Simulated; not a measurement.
# Molecular dynamics of Na7Te4O12, charge -1

The input (input.yaml):

```yaml
accuracy: low
crystal:
  lattice:
    - [5.016479, 0.0, 0.0]
    - [0.0, 10.38974, 0.0]
    - [-0.246224, 0.0, 6.930509]
  atoms:
    - { symbol: Na, position: [0.754477, 0.4122398, 0.8594927] }
    - { symbol: Na, position: [0.245523, 0.9122398, 0.6405073] }
    - { symbol: Na, position: [0.245523, 0.5877602, 0.1405073] }
    - { symbol: Na, position: [0.754477, 0.0877602, 0.3594927] }
    - { symbol: Na, position: [0.2559096, 0.2454667, 0.5952154] }
    - { symbol: Na, position: [0.7440904, 0.7545333, 0.4047846] }
    - { symbol: Na, position: [0.2559096, 0.2545333, 0.0952154] }
    - { symbol: Te, position: [0.7403105, 0.0818691, 0.8348105] }
    - { symbol: Te, position: [0.2596895, 0.5818691, 0.6651895] }
    - { symbol: Te, position: [0.2596895, 0.9181309, 0.1651895] }
    - { symbol: Te, position: [0.7403105, 0.4181309, 0.3348105] }
    - { symbol: O, position: [0.7714025, 0.2167015, 0.6460247] }
    - { symbol: O, position: [0.2285976, 0.7167015, 0.8539753] }
    - { symbol: O, position: [0.2285976, 0.7832985, 0.3539753] }
    - { symbol: O, position: [0.7714024, 0.2832985, 0.1460247] }
    - { symbol: O, position: [0.2490132, 0.436334, 0.8358678] }
    - { symbol: O, position: [0.7509868, 0.936334, 0.6641322] }
    - { symbol: O, position: [0.7509868, 0.563666, 0.1641322] }
    - { symbol: O, position: [0.2490132, 0.063666, 0.3358678] }
    - { symbol: O, position: [0.3598358, 0.0945226, 0.8513168] }
    - { symbol: O, position: [0.6401642, 0.5945226, 0.6486832] }
    - { symbol: O, position: [0.6401642, 0.9054773, 0.1486832] }
    - { symbol: O, position: [0.3598358, 0.4054773, 0.3513168] }
total_charge: -1
basis:
  ecutwfc: 420.0
kpoints:
  mp_grid: { grid: [2, 1, 1] }
hamiltonian:
  xc: pbe
  dispersion: d3bj
scf:
  occupations: { method: fermi_dirac, width: 0.05 }
  lower_state_search: "off"
md:
  timestep: 1
  n_steps: 270
  ensemble: nvt_nose_hoover
  temperature: 700.0
  initial_velocities: maxwell_boltzmann
  seed: 641059
  nose_hoover: { tau: 200.0, chain_length: 5 }
```

Run as:

```bash
$ dft run input.yaml --threads 1 --pin off --max-ram 3072MiB --backend cpu --events-out ev --progress --plain --runs-dir out
```

It starts from an unrelaxed structure (largest force component 1.50 eV/Å).

Output, in part (step lines):

```
md step     0: t =     0.00 fs  T =   700.0 K  F+E_penalty+E_count = -45134.88952231 eV  E_kin = 1.990604 eV  conserved = -45132.89891833 eV  (12 SCF iters)
md step     1: t =     1.00 fs  T =   705.8 K  F+E_penalty+E_count = -45134.90613771 eV  E_kin = 2.007072 eV  conserved = -45132.89906568 eV  (8 SCF iters)
md step     2: t =     2.00 fs  T =   707.7 K  F+E_penalty+E_count = -45134.91182676 eV  E_kin = 2.012625 eV  conserved = -45132.89920118 eV  (8 SCF iters)
md step     3: t =     3.00 fs  T =   705.2 K  F+E_penalty+E_count = -45134.90457172 eV  E_kin = 2.005255 eV  conserved = -45132.89931414 eV  (8 SCF iters)
md step     4: t =     4.00 fs  T =   697.5 K  F+E_penalty+E_count = -45134.88275045 eV  E_kin = 1.983354 eV  conserved = -45132.89939100 eV  (8 SCF iters)
md step     5: t =     5.00 fs  T =   684.3 K  F+E_penalty+E_count = -45134.84534597 eV  E_kin = 1.945921 eV  conserved = -45132.89941793 eV  (4 SCF iters)
md step     6: t =     6.00 fs  T =   665.6 K  F+E_penalty+E_count = -45134.79216491 eV  E_kin = 1.892776 eV  conserved = -45132.89938192 eV  (4 SCF iters)
md step     7: t =     7.00 fs  T =   641.7 K  F+E_penalty+E_count = -45134.72403496 eV  E_kin = 1.824760 eV  conserved = -45132.89927243 eV  (3 SCF iters)
[... lines left out ...]
md step   270: t =   270.00 fs  T =   512.4 K  F+E_penalty+E_count = -45133.67336162 eV  E_kin = 1.457213 eV  conserved = -45132.89786289 eV  (8 SCF iters)
```

The steps, from the saved trajectory:

```csv
time (fs),T (K),potential energy less start (eV),conserved less start (meV/atom)
0.0,700,0.000,0.00
9.0,581,0.337,0.00
18.0,395,0.870,0.05
27.0,451,0.713,0.00
36.0,334,1.051,0.04
45.0,382,0.919,0.04
54.0,506,0.576,-0.03
63.0,307,1.155,0.07
72.0,398,0.906,-0.01
81.0,392,0.940,0.03
90.0,421,0.874,0.05
99.0,613,0.351,-0.02
108.0,527,0.627,0.03
117.0,442,0.894,0.03
126.0,376,1.106,0.03
135.0,338,1.235,0.05
144.0,450,0.942,0.01
153.0,459,0.951,0.04
162.0,488,0.902,0.01
171.0,417,1.139,0.04
180.0,370,1.299,0.06
189.0,518,0.910,0.02
198.0,582,0.771,0.04
207.0,683,0.524,0.03
216.0,740,0.407,0.01
225.0,553,0.978,0.06
234.0,512,1.121,0.06
243.0,607,0.875,0.01
252.0,515,1.165,0.06
261.0,554,1.075,0.02
270.0,512,1.216,0.05
```

All steps were run. The conserved energy stayed within 0.072 meV per atom of its start (net change 0.046 meV per atom), so the integration is sound. The mean temperature of the second half is 25 % below the set value. A run of 0.27 ps of so small a system gives no equilibrium averages. Limits of this set-up: coarse k mesh, low accuracy level, charged cell in a uniform background, uncorrected.

Mean squared displacements from the first frame to the last, about the centre of mass: Na 0.09 Å², Te 0.06 Å², O 0.11 Å².

Last frame:

```xyz
23
Lattice="5.0165 0.0000 0.0000 0.0000 10.3897 0.0000 -0.2462 0.0000 6.9305" Properties=species:S:1:pos:R:3
Na 3.764 4.482 6.183
Na 1.060 9.663 3.935
Na 1.144 6.127 0.944
Na 3.681 0.769 2.662
Na 1.047 2.676 4.294
Na 3.674 7.712 2.610
Na 1.220 2.518 0.871
Te 3.642 0.822 5.922
Te 1.304 6.094 4.625
Te 1.230 9.590 0.839
Te 3.400 4.231 2.483
O 3.866 2.402 4.921
O 1.122 7.265 6.189
O 0.685 8.187 2.039
O 3.546 2.923 1.045
O 1.145 4.564 5.658
O 3.812 10.018 4.405
O 3.715 5.797 1.445
O 0.996 0.564 2.181
O 1.750 1.112 5.806
O 3.154 6.186 4.346
O 3.061 9.368 1.051
O 1.464 4.095 2.364
```

Run time: 11 min on 1 thread of AMD EPYC 7R13 Processor (Zen 3), with other jobs on the host, peak memory 0.7 GiB.
